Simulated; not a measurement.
# ErGaP2: from a guess to a relaxed structure

Aim: relax a trial structure of ErGaP2 and see where it ends.

Program: an electronic-structure code. Level of theory: DFT PBE, scalar-relativistic, plane waves, PAW; 4f electrons in the core of a trivalent norm-conserving potential. These are calculated values, not measurements.

## 1. The system as given

The structure is tetragonal, space group P-4m2 (No. 115). The conventional cell has a = 4.200 Å, b = 4.200 Å, c = 5.909 Å, α = 90.00°, β = 90.00°, γ = 90.00°. Around Er (site symmetry -4m2) lie 4 P at 2.55 Å. Ga (site symmetry -4m2) has 4 P at 2.59 Å as nearest neighbours. P (site symmetry 2mm) is surrounded by 2 Er at 2.55 Å and 2 Ga at 2.59 Å.

Coordinates:

```
Er Ga P
1.0
     4.20049    0.00000    0.00000
     0.00000    4.20049    0.00000
     0.00000    0.00000    5.90928
Er Ga P
1 1 2
Direct
  0.50000 0.50000 0.50000
  0.00000 0.00000 0.00000
  0.00000 0.50000 0.25545
  0.50000 0.00000 0.74455
```

A structure generator made this guess: species swapped into a database cell of MgCdTe2 (P-4m2, No. 115), with Er on the Mg sites, Ga on the Cd sites and P on the Te sites. The dimensions are guesses.

## 2. A first look at the guess

The input, input.yaml:

```yaml
crystal:
  lattice:
    - [4.20048961, 0.0, 0.0]
    - [0.0, 4.20048961, 0.0]
    - [0.0, 0.0, 5.90927757]
  atoms:
    - { symbol: Er, position: [0.5, 0.5, 0.5] }
    - { symbol: Ga, position: [0.0, 0.0, 0.0] }
    - { symbol: P, position: [0.0, 0.5, 0.25544965] }
    - { symbol: P, position: [0.5, 0.0, 0.74455035] }
basis:
  ecutwfc: 770
kpoints:
  mp_grid: { grid: [4, 4, 4] }
hamiltonian:
  xc: pbe
  pseudopotentials:
    kind: paw
    paw: { Er: "pseudopotentials/pbe/nc/lanthanide_3plus/Er.nc.paw" }
scf:
  occupations: { method: gaussian, width: 0.1 }
  lower_state_search: "off"
output:
  forces: true
  stress: true
  eigenvalues: true
```

Run with:

```
> dft run input.yaml --threads 1 --pin off --max-ram 2560MiB --backend cpu --events-out ev --progress --plain --runs-dir out
```

Standard output, cut to the lines that bear on the results:

```text
[...]
SCF converged after 9 iterations
Free energy (F): -6524.627511 eV
[...]
E sigma→0 (E₀):  -6524.627237 eV
Entropy (-TS):   -0.000548 eV (-0.137 meV/atom)
Fermi energy:    5.742832 eV
[...]
--- Forces (eV/Å), atoms counted from 1 ---
  atom   1  Er    -0.00000000     0.00000000     0.00000000
  atom   2  Ga    -0.00000000     0.00000000     0.00000000
  atom   3  P     -0.00000000     0.00000000    -2.31193681
  atom   4  P      0.00000000     0.00000000     2.31193681
[...]
--- Stress (GPa, compression-positive) ---
        2.473110       0.000000      -0.000000
        0.000000       2.473110       0.000000
        0.000000       0.000000       1.488538
  P = ⅓ Tr σ = 2.1449 GPa (21.449 kbar)
--- Band table (eV; the first three rows and the last of 18) ---
  k-point 0: bands = ["-43.7946", "-17.7749", "-17.7749", "-17.7610", "-8.6523", "-8.6317", "-8.6317", "-8.6129", "-8.5861", "-4.5075", "-2.7973", "1.3233", "4.4579", "4.5584", "4.5584", "4.9093", "4.9093", "6.0940", "7.9739", "9.3366", "9.7031"]
[...]
```

Run time: 9.2 s. Hardware: 1 thread of Arm Neoverse V1, shared host; peak memory 0.39 GiB.

From the probe: pressure 2.1 GPa, largest force 2.31 eV/Å, gap on this mesh 0.25 eV. A cheap, loose relaxation comes first.

## 3. Rough relaxation on the coarse mesh

Edit input.yaml of step 2 so:

```diff
@@ -26 +26,6 @@
   eigenvalues: true
+relax:
+  adjacent_minimum: "off"
+  f_tol: 0.04
+  max_steps: 70
+  cell: { stress_tol: 0.4 }
```

Run with:

```
> dft run input.yaml --threads 1 --pin off --max-ram 2560MiB --backend cpu --events-out ev --progress --plain --runs-dir out
```

Standard output:

```text
Warning: RAYON_NUM_THREADS=1 ignored (pool sized by the plan → 1); use --threads N
Er: read from a norm-conserving record beside PAW files; such a site has no one-centre terms, and under a hybrid no exact exchange with its core (scaled_semilocal), whatever hamiltonian.pseudopotentials.frozen_core_exchange says
Engine: dft, aarch64-unknown-linux-gnu
Pseudopotentials: kind: paw
Pseudopotential: Er, nc, valence charge 11, recommended cutoff 761.918815 eV (normal), <dir>
Pseudopotential: Ga, paw, valence charge 13, recommended cutoff 420 eV (normal), Ga.paw
Pseudopotential: P, paw, valence charge 5, recommended cutoff 420 eV (normal), P.paw
Functional definition: PBE
  parameter kappa = 0.804
  parameter beta = 0.06672455060314922
  exchange = pbe_x(kappa = kappa, mu = beta*pi^2/3)
  correlation = pbe_c(beta = beta)
Crystal: 4 atoms, lattice volume = 104.264 Å³
Basis set: ecut = 770 eV, 5079 PW (Γ), exchange–correlation on 80×80×108 points (8 copies of the dense FFT grid, shifted against one another)
Bands: 21, of which v1, the nominal top of the filled ones, is band 17 counted from 1 (16 counted from 0)
Symmetry: 8 space group operations
Space group: P-4m2 (ITA 115), of the structure as read, at distance tolerance 4.7e-5 Å
k-points: 18 of 64 (time reversal used)
Non-local potential: Er, projectors of the file, l = 0: 2, l = 1: 2, l = 2: 2, l = 3: 1
Non-local potential: Ga, projectors of the file, l = 0: 2, l = 1: 2, l = 2: 3, l = 3: 1
Non-local potential: P, projectors of the file, l = 0: 2, l = 1: 2, l = 2: 2
PAW form: soft (Blöchl's): semilocal exchange-correlation on the pseudo side does not see the compensation charge
PAW one-centre angular grid: Ga, 590 points (default); XC on 64 Gauss nodes
PAW one-centre angular grid: P, 110 points (default); XC on 64 Gauss nodes
Initial density: superposition of atomic densities (chi_scale 0.1, normalization cell, long waves kept (reshape's long-wave potential 0.02 eV rms))
Initial wavefunctions: pseudopotential atomic-orbital guess
Functional: x = pbe(κ = 0.804, μ = 0.2195149727645171), c = pbe(β = 0.06672455060314922)
SCF iter   1: F=—  HF=-6526.207868 eV  |F-HF|=—  |Δ(HF+E_count)|=         —  Δρ=4.79e-2  dr2=6.03e0  ethr=3.10e-3  ⟨swp⟩=6.2  Hψ=2063  notcnv=0
preconditioner: auto → Resta (q_TF=auto, 2.264 Å⁻¹)  ε∞=4.7  [insulator: Δε(μ)=0.544 eV  Ē_g=9.598 eV  σ=0.100 eV  W_gap=1.00  n_scr=20 (ndim 8)  ℏωp=18.5 eV  f_vac=0.000  D(μ)=0.00/eV (n_scr^D=0)  ε∞_Penn≈4.7]
SCF iter   2: F=—  HF=-6524.829498 eV  |F-HF|=—  |Δ(HF+E_count)|=    1.38e0  Δρ=2.34e-2  dr2=8.93e-1  ethr=3.10e-3  ⟨swp⟩=3.1  Hψ=900  notcnv=0
SCF iter   3: F=—  HF=-6524.643053 eV  |F-HF|=—  |Δ(HF+E_count)|=   1.86e-1  Δρ=8.22e-3  dr2=8.94e-2  ethr=2.63e-3  ⟨swp⟩=3.1  Hψ=814  notcnv=0
SCF iter   4: F=—  HF=-6524.623079 eV  |F-HF|=—  |Δ(HF+E_count)|=   2.00e-2  Δρ=3.77e-3  dr2=2.38e-2  ethr=2.63e-4  ⟨swp⟩=2.4  Hψ=725  notcnv=0
SCF iter   5: F=—  HF=-6524.625453 eV  |F-HF|=—  |Δ(HF+E_count)|=   2.37e-3  Δρ=1.07e-3  dr2=2.10e-3  ethr=6.99e-5  ⟨swp⟩=2.1  Hψ=612  notcnv=0
SCF iter   6: F=—  HF=-6524.627332 eV  |F-HF|=—  |Δ(HF+E_count)|=   1.88e-3  Δρ=3.07e-4  dr2=1.10e-4  ethr=6.19e-6  ⟨swp⟩=2.0  Hψ=571  notcnv=0
SCF iter   7: F=—  HF=-6524.627494 eV  |F-HF|=—  |Δ(HF+E_count)|=   1.62e-4  Δρ=9.16e-5  dr2=8.03e-6  ethr=3.25e-7  ⟨swp⟩=2.0  Hψ=638  notcnv=0
SCF iter   8: F=—  HF=-6524.627511 eV  |F-HF|=—  |Δ(HF+E_count)|=   1.67e-5  Δρ=2.22e-5  dr2=4.49e-7  ethr=2.36e-8  ⟨swp⟩=2.9  Hψ=689  notcnv=0
SCF iter   9: F=-6524.627511 eV  HF=-6524.627511 eV  |F-HF|=1.26e-7  |Δ(HF+E_count)|=   2.73e-7  Δρ=7.47e-6  dr2=7.77e-8  ethr=2.94e-10  ⟨swp⟩=10.0  Hψ=2442  notcnv=0
SCF 1 converged in 9 iterations: F = -6524.627511 eV  dr2 = 7.77e-8
relax step   1: F+E_penalty+E_count = -6524.62751104 eV  Δ(F+E_penalty+E_count) = +0.000e0 eV  max|allowed force component| = 2.312e0 eV/Å  Δτ_max = 0.0000 Å  P = +2.145 GPa  Ω = 104.264 Å³  (9 SCF iters, dr2 threshold 1.00e-7 eV, accepted)
Crystal: 4 atoms, lattice volume = 106.048 Å³
Basis set: ecut = 770 eV, 5207 PW (Γ), exchange–correlation on 80×80×108 points (8 copies of the dense FFT grid, shifted against one another)
Initial density: handed on by an earlier stage of this run
Initial wavefunctions: those handed on with the density
iter 1 solved again at ethr=1.15e-3 eV; its pass at ethr=3.10e-3 eV (dr2=3.91e-1 eV) is discarded
SCF iter   1: F=—  HF=-6525.199747 eV  |F-HF|=—  |Δ(HF+E_count)|=         —  Δρ=1.02e-2  dr2=3.92e-1  ethr=1.15e-3  ⟨swp⟩=1.0  Hψ=2649  notcnv=0
preconditioner: auto → Resta (q_TF=auto, 2.257 Å⁻¹)  ε∞=3.8  [insulator: Δε(μ)=0.395 eV  Ē_g=10.923 eV  σ=0.100 eV  W_gap=0.99  n_scr=20 (ndim 8)  ℏωp=18.4 eV  f_vac=0.010  D(μ)=0.01/eV (n_scr^D=0)  ε∞_Penn≈3.8]
SCF iter   2: F=—  HF=-6525.114454 eV  |F-HF|=—  |Δ(HF+E_count)|=   8.53e-2  Δρ=3.95e-3  dr2=2.88e-2  ethr=1.15e-3  ⟨swp⟩=3.0  Hψ=598  notcnv=0
SCF iter   3: F=—  HF=-6525.109942 eV  |F-HF|=—  |Δ(HF+E_count)|=   4.51e-3  Δρ=1.54e-3  dr2=1.70e-3  ethr=8.46e-5  ⟨swp⟩=2.0  Hψ=617  notcnv=0
SCF iter   4: F=—  HF=-6525.109734 eV  |F-HF|=—  |Δ(HF+E_count)|=   2.08e-4  Δρ=6.91e-4  dr2=4.16e-4  ethr=4.99e-6  ⟨swp⟩=2.6  Hψ=755  notcnv=0
SCF iter   5: F=—  HF=-6525.109663 eV  |F-HF|=—  |Δ(HF+E_count)|=   7.14e-5  Δρ=1.34e-4  dr2=2.48e-5  ethr=1.22e-6  ⟨swp⟩=3.1  Hψ=736  notcnv=0
SCF iter   6: F=—  HF=-6525.109673 eV  |F-HF|=—  |Δ(HF+E_count)|=   1.05e-5  Δρ=4.41e-5  dr2=2.56e-6  ethr=7.28e-8  ⟨swp⟩=2.0  Hψ=613  notcnv=0
SCF iter   7: F=-6525.109676 eV  HF=-6525.109676 eV  |F-HF|=9.08e-8  |Δ(HF+E_count)|=   2.37e-6  Δρ=9.18e-6  dr2=1.13e-7  ethr=1.18e-9  ⟨swp⟩=9.9  Hψ=2476  notcnv=0
SCF 2 converged in 7 iterations: F = -6525.109676 eV  dr2 = 1.13e-7
relax step   2: F+E_penalty+E_count = -6525.10967588 eV  Δ(F+E_penalty+E_count) = -4.822e-1 eV  max|allowed force component| = 1.551e-1 eV/Å  Δτ_max = 0.1950 Å  P = -1.558 GPa  Ω = 106.048 Å³  energy of the carried Pulay correction = -3.498e-5 eV  (7 SCF iters, dr2 threshold 4.00e-7 eV, accepted)
Crystal: 4 atoms, lattice volume = 105.874 Å³
iter 1 solved again at ethr=7.89e-8 eV; its pass at ethr=3.10e-3 eV (dr2=2.68e-5 eV) is discarded
SCF iter   1: F=—  HF=-6525.111735 eV  |F-HF|=—  |Δ(HF+E_count)|=         —  Δρ=8.86e-5  dr2=2.00e-5  ethr=7.89e-8  ⟨swp⟩=2.7  Hψ=2365  notcnv=0
preconditioner: auto → Resta (q_TF=auto, 2.258 Å⁻¹)  ε∞=4.0  [insulator: Δε(μ)=0.404 eV  Ē_g=10.672 eV  σ=0.100 eV  W_gap=1.00  n_scr=20 (ndim 8)  ℏωp=18.4 eV  f_vac=0.007  D(μ)=0.01/eV (n_scr^D=0)  ε∞_Penn≈4.0]
SCF iter   2: F=—  HF=-6525.111729 eV  |F-HF|=—  |Δ(HF+E_count)|=   5.37e-6  Δρ=4.32e-5  dr2=3.85e-6  ethr=5.88e-8  ⟨swp⟩=2.0  Hψ=458  notcnv=0
SCF iter   3: F=-6525.111729 eV  HF=-6525.111729 eV  |F-HF|=2.51e-7  |Δ(HF+E_count)|=   4.81e-7  Δρ=1.77e-5  dr2=3.75e-7  ethr=1.18e-9  ⟨swp⟩=6.7  Hψ=2530  notcnv=0
SCF 3 converged in 3 iterations: F = -6525.111729 eV  dr2 = 3.75e-7
relax step   3: F+E_penalty+E_count = -6525.11172873 eV  Δ(F+E_penalty+E_count) = -2.053e-3 eV  max|allowed force component| = 1.512e-1 eV/Å  Δτ_max = 0.0008 Å  P = -1.473 GPa  Ω = 105.874 Å³  energy of the carried Pulay correction = -3.160e-5 eV  (3 SCF iters, dr2 threshold 4.00e-7 eV, accepted)
Crystal: 4 atoms, lattice volume = 102.416 Å³
Basis set: ecut = 770 eV, 4975 PW (Γ), exchange–correlation on 80×80×108 points (8 copies of the dense FFT grid, shifted against one another)
iter 1 solved again at ethr=2.72e-5 eV; its pass at ethr=3.10e-3 eV (dr2=9.24e-3 eV) is discarded
SCF iter   1: F=—  HF=-6525.149844 eV  |F-HF|=—  |Δ(HF+E_count)|=         —  Δρ=2.43e-3  dr2=8.97e-3  ethr=2.72e-5  ⟨swp⟩=2.0  Hψ=3113  notcnv=0
preconditioner: auto → Resta (q_TF=auto, 2.270 Å⁻¹)  ε∞=4.1  [insulator: Δε(μ)=0.430 eV  Ē_g=10.709 eV  σ=0.100 eV  W_gap=1.00  n_scr=20 (ndim 8)  ℏωp=18.7 eV  f_vac=0.002  D(μ)=0.00/eV (n_scr^D=0)  ε∞_Penn≈4.1]
SCF iter   2: F=—  HF=-6525.148996 eV  |F-HF|=—  |Δ(HF+E_count)|=   8.48e-4  Δρ=1.39e-3  dr2=2.86e-3  ethr=2.64e-5  ⟨swp⟩=2.0  Hψ=518  notcnv=0
SCF iter   3: F=—  HF=-6525.149210 eV  |F-HF|=—  |Δ(HF+E_count)|=   2.14e-4  Δρ=3.28e-4  dr2=1.83e-4  ethr=8.41e-6  ⟨swp⟩=2.9  Hψ=716  notcnv=0
SCF iter   4: F=—  HF=-6525.149269 eV  |F-HF|=—  |Δ(HF+E_count)|=   5.95e-5  Δρ=1.99e-4  dr2=3.48e-5  ethr=5.37e-7  ⟨swp⟩=2.2  Hψ=632  notcnv=0
SCF iter   5: F=—  HF=-6525.149272 eV  |F-HF|=—  |Δ(HF+E_count)|=   2.46e-6  Δρ=6.13e-5  dr2=3.86e-6  ethr=1.02e-7  ⟨swp⟩=3.1  Hψ=663  notcnv=0
SCF iter   6: F=—  HF=-6525.149276 eV  |F-HF|=—  |Δ(HF+E_count)|=   4.28e-6  Δρ=2.07e-5  dr2=5.75e-7  ethr=1.13e-8  ⟨swp⟩=2.0  Hψ=630  notcnv=0
SCF iter   7: F=-6525.149277 eV  HF=-6525.149277 eV  |F-HF|=5.55e-8  |Δ(HF+E_count)|=   8.54e-7  Δρ=5.39e-6  dr2=4.20e-8  ethr=1.18e-9  ⟨swp⟩=9.3  Hψ=2396  notcnv=0
SCF 4 converged in 7 iterations: F = -6525.149277 eV  dr2 = 4.20e-8
relax step   4: F+E_penalty+E_count = -6525.14927700 eV  Δ(F+E_penalty+E_count) = -3.755e-2 eV  max|allowed force component| = 1.117e-1 eV/Å  Δτ_max = 0.0317 Å  P = +0.079 GPa  Ω = 102.416 Å³  energy of the carried Pulay correction = +3.688e-5 eV  (7 SCF iters, dr2 threshold 4.00e-7 eV, accepted)
Crystal: 4 atoms, lattice volume = 102.405 Å³
Basis set: ecut = 770 eV, 4959 PW (Γ), exchange–correlation on 80×80×108 points (8 copies of the dense FFT grid, shifted against one another)
iter 1 solved again at ethr=1.55e-6 eV; its pass at ethr=3.10e-3 eV (dr2=5.26e-4 eV) is discarded
SCF iter   1: F=—  HF=-6525.152053 eV  |F-HF|=—  |Δ(HF+E_count)|=         —  Δρ=5.53e-4  dr2=4.94e-4  ethr=1.55e-6  ⟨swp⟩=3.1  Hψ=2863  notcnv=0
preconditioner: auto → Resta (q_TF=auto, 2.270 Å⁻¹)  ε∞=4.1  [insulator: Δε(μ)=0.393 eV  Ē_g=10.704 eV  σ=0.100 eV  W_gap=0.99  n_scr=20 (ndim 8)  ℏωp=18.7 eV  f_vac=0.004  D(μ)=0.01/eV (n_scr^D=0)  ε∞_Penn≈4.1]
SCF iter   2: F=—  HF=-6525.152010 eV  |F-HF|=—  |Δ(HF+E_count)|=   4.25e-5  Δρ=2.95e-4  dr2=9.19e-5  ethr=1.45e-6  ⟨swp⟩=2.0  Hψ=456  notcnv=0
SCF iter   3: F=—  HF=-6525.152033 eV  |F-HF|=—  |Δ(HF+E_count)|=   2.27e-5  Δρ=9.53e-5  dr2=1.13e-5  ethr=2.70e-7  ⟨swp⟩=2.3  Hψ=531  notcnv=0
SCF iter   4: F=—  HF=-6525.152040 eV  |F-HF|=—  |Δ(HF+E_count)|=   7.30e-6  Δρ=3.20e-5  dr2=9.35e-7  ethr=3.33e-8  ⟨swp⟩=2.0  Hψ=642  notcnv=0
SCF iter   5: F=-6525.152039 eV  HF=-6525.152039 eV  |F-HF|=1.01e-7  |Δ(HF+E_count)|=   8.31e-7  Δρ=1.38e-5  dr2=1.83e-7  ethr=1.18e-9  ⟨swp⟩=9.4  Hψ=2447  notcnv=0
SCF 5 converged in 5 iterations: F = -6525.152039 eV  dr2 = 1.83e-7
relax step   5: F+E_penalty+E_count = -6525.15203939 eV  Δ(F+E_penalty+E_count) = -2.762e-3 eV  max|allowed force component| = 2.470e-2 eV/Å  Δτ_max = 0.0071 Å  P = +0.073 GPa  Ω = 102.405 Å³  energy of the carried Pulay correction = +3.711e-5 eV  (5 SCF iters, dr2 threshold 4.00e-7 eV, accepted)
Basis set: ecut = 770 eV, 4959 PW (Γ), exchange–correlation on 80×80×120 points (8 copies of the dense FFT grid, shifted against one another)
Initial wavefunctions: pseudopotential atomic-orbital guess (no wavefunctions were taken with the density)
iter 1 solved again at ethr=2.50e-8 eV; its pass at ethr=3.10e-3 eV (dr2=8.49e-6 eV) is discarded
SCF iter   1: F=—  HF=-6525.152076 eV  |F-HF|=—  |Δ(HF+E_count)|=         —  Δρ=1.97e-5  dr2=1.97e-7  ethr=2.50e-8  ⟨swp⟩=4.7  Hψ=3612  notcnv=0
preconditioner: auto → Resta (q_TF=auto, 2.270 Å⁻¹)  ε∞=4.1  [insulator: Δε(μ)=0.398 eV  Ē_g=10.711 eV  σ=0.100 eV  W_gap=1.00  n_scr=20 (ndim 8)  ℏωp=18.7 eV  f_vac=0.004  D(μ)=0.01/eV (n_scr^D=0)  ε∞_Penn≈4.1]
SCF iter   2: F=—  HF=-6525.152038 eV  |F-HF|=—  |Δ(HF+E_count)|=   3.76e-5  Δρ=1.05e-5  dr2=7.91e-8  ethr=5.80e-10  ⟨swp⟩=2.1  Hψ=640  notcnv=0
SCF iter   3: F=—  HF=-6525.152038 eV  |F-HF|=—  |Δ(HF+E_count)|=   1.76e-7  Δρ=3.98e-6  dr2=1.78e-8  ethr=2.33e-10  ⟨swp⟩=2.0  Hψ=610  notcnv=0
SCF iter   4: F=-6525.152038 eV  HF=-6525.152038 eV  |F-HF|=3.32e-9  |Δ(HF+E_count)|=   1.80e-9  Δρ=1.61e-6  dr2=1.89e-9  ethr=7.53e-12  ⟨swp⟩=6.7  Hψ=2386  notcnv=0
SCF 6 converged in 4 iterations: F = -6525.152038 eV  dr2 = 1.89e-9
relax step   6: F+E_penalty+E_count = -6525.15203831 eV  Δ(F+E_penalty+E_count) = +1.087e-6 eV  max|allowed force component| = 2.469e-2 eV/Å  Δτ_max = 0.0000 Å  P = +0.073 GPa  Ω = 102.405 Å³  stress off target by 1.91e-1 GPa  SCF on the basis re-selected at this cell (its energy is not comparable with the rows above)  (4 SCF iters)
basis re-selected at this cell: Δ(F+E_penalty+E_count) = +1.087e-6 eV, ΔP = -0.000 GPa vs the last step (what re-selecting the basis moved, of the pressure what is left beyond the Pulay correction that the steps carried, after the strain that the cell walked since its last selection, with what the two solves' SCF thresholds leave and, on support functions, any second-order correction that the steps lacked; it is no measure of the basis error at this ecutwfc). The dense FFT grid was sized anew with the basis: this SCF ran on 40×40×60 points, the steps before it on 40×40×54, so part of this shift can come from that change (see relax.cell in the input reference). This SCF's stress stands 1.91e-1 GPa from its target on what of the cell is left free (relax.cell.stress_tol is 4.00e-1 GPa) and its largest allowed force component is 2.47e-2 eV/Å (relax.f_tol is 4.00e-2 eV/Å): within both
SCF converged after 4 iterations
Free energy (F): -6525.152038 eV
Harris-Foulkes:  -6525.152038 eV  (|F-HF|=3.32e-9)
Internal energy: -6525.151976 eV  (E = F + TS)
E sigma→0 (E₀):  -6525.152007 eV
Entropy (-TS):   -0.000062 eV (-0.015 meV/atom)
Fermi energy:    6.318686 eV
--- Per-component energies (eV) ---
  E_band       = -242.469862
  E_kinetic    = 558.423169
  E_local      = -3160.822904  (includes V_loc(G=0)·N_el)
  E_nonlocal   = 488.552095
  E_hartree    = 1343.516660
  E_xc         = -504.905915
  E_vxc        = -386.022803  (∫ρ·V_xc dr)
  E_paw        = -3129.487903  (= ΣΔE_a)
  E_vpaw       = -429.631568  (= ΣTr[D̂ρ^β])
  E_aug_tail   = -0.000002  (compensation charges beyond the density's cutoff)
  E_ewald      = -2120.427178
  E_smearing   = -0.000062  (= −TS)
  E_closure    = 0.000000  (closes the sum)
  Σ components = -6525.152038   (vs F -6525.152038, Δ=0.00e0)
--- Forces (eV/Å), atoms counted from 1 ---
  atom   1  Er    -0.00000000    -0.00000000    -0.00000000
  atom   2  Ga    -0.00000000    -0.00000000    -0.00000000
  atom   3  P      0.00000000     0.00000000     0.02468592
  atom   4  P      0.00000000     0.00000000    -0.02468592
  max |Σ_I F_I| component: 1.33e-16 eV/Å
--- Stress (GPa, compression-positive) ---
        0.013778       0.000000      -0.000000
        0.000000       0.013778       0.000000
       -0.000000       0.000000       0.191359
  P = ⅓ Tr σ = 0.0730 GPa (0.730 kbar)
--- Band table (eV; the first three rows and the last of 18) ---
  k-point 0: bands = ["-44.0430", "-17.9358", "-17.9358", "-17.8515", "-8.2858", "-8.2500", "-8.2500", "-8.2244", "-8.1640", "-4.5621", "-2.4765", "1.8235", "4.5488", "4.5488", "5.1887", "5.4836", "5.4836", "6.5252", "7.5316", "9.5801", "10.1817"]
  k-point 1: bands = ["-44.0430", "-17.9358", "-17.9358", "-17.8519", "-8.2864", "-8.2499", "-8.2499", "-8.2242", "-8.1640", "-4.4222", "-2.7523", "2.1177", "4.3494", "4.3494", "4.6935", "5.8214", "5.8214", "7.1155", "7.8413", "9.6782", "10.1972"]
  k-point 2: bands = ["-44.0430", "-17.9358", "-17.9358", "-17.8524", "-8.2870", "-8.2499", "-8.2499", "-8.2241", "-8.1640", "-4.2323", "-3.0649", "2.4628", "4.2118", "4.2118", "4.2275", "6.1176", "6.1176", "8.0691", "8.4757", "8.9633", "9.2274"]
  k-point 17: bands = ["-44.0397", "-18.0108", "-18.0108", "-17.8268", "-8.2808", "-8.2808", "-8.2131", "-8.2092", "-8.1792", "-2.5767", "-2.5767", "-0.0234", "3.0377", "4.4135", "4.4135", "4.4204", "4.6604", "8.3362", "8.3362", "8.9542", "10.3800"]
--- Relaxed structure (5 steps of the walk, 5 accepted, 1 SCFs on fresh bases) ---
  F+E_penalty+E_count = -6525.15203831 eV   max|allowed force component| = 2.469e-2 eV/Å   (the final SCF, on the basis selected at the relaxed cell)
  cell:  # Å, volume = 102.4045 Å³
    - [4.113285914499456, 0.0, -3.0809748856589067e-31]
    - [0.0, 4.113285914499456, 0.0]
    - [-4.334336583576859e-31, 0.0, 6.052591503027125]
  atoms:
    - { symbol: Er, position: [0.5, 0.5, 0.5] }
    - { symbol: Ga, position: [1.249129477608677e-32, 0.0, -2.698802673467014e-79] }
    - { symbol: P, position: [2.861907798320224e-32, 0.5, 0.21814207690662046] }
    - { symbol: P, position: [0.5, 0.0, 0.7818579230933794] }
```

Run time: 59 s. Hardware: 1 thread of Arm Neoverse V1, shared host; peak memory 0.42 GiB.

The steps of the relaxation:

| step | E - E(step 1) (eV/cell) | largest force component (eV/Å) | pressure (GPa) | volume (Å³) |
| --- | --- | --- | --- | --- |
| 1 | 0.0000 | 2.3119 | 2.14 | 104.26 |
| 2 | -0.4822 | 0.1551 | -1.56 | 106.05 |
| 3 | -0.4842 | 0.1512 | -1.47 | 105.87 |
| 4 | -0.5218 | 0.1117 | 0.08 | 102.42 |
| 5 | -0.5245 | 0.0247 | 0.07 | 102.40 |
| 6 | -0.5245 | 0.0247 | 0.07 | 102.40 |

Step 1 is the start. Step 6 repeats the geometry before it on a plane-wave basis chosen anew for that cell, so its energy need not be comparable with the rows above.

|  | before | after | change |
| --- | --- | --- | --- |
| a (Å) | 4.200 | 4.113 | -2.1 % |
| b (Å) | 4.200 | 4.113 | -2.1 % |
| c (Å) | 5.909 | 6.053 | +2.4 % |
| volume (Å³/atom) | 26.07 | 25.60 | -1.8 % |
| shortest distance (Å) | 2.549 | 2.444 | -4.1 % |
| space group (0.01 Å) | P-4m2 | P-4m2 | same |

Forces and stress were held to the start's 8 operations: a distortion of lower symmetry was not tested.

(Part 1 of 2 ends here.)
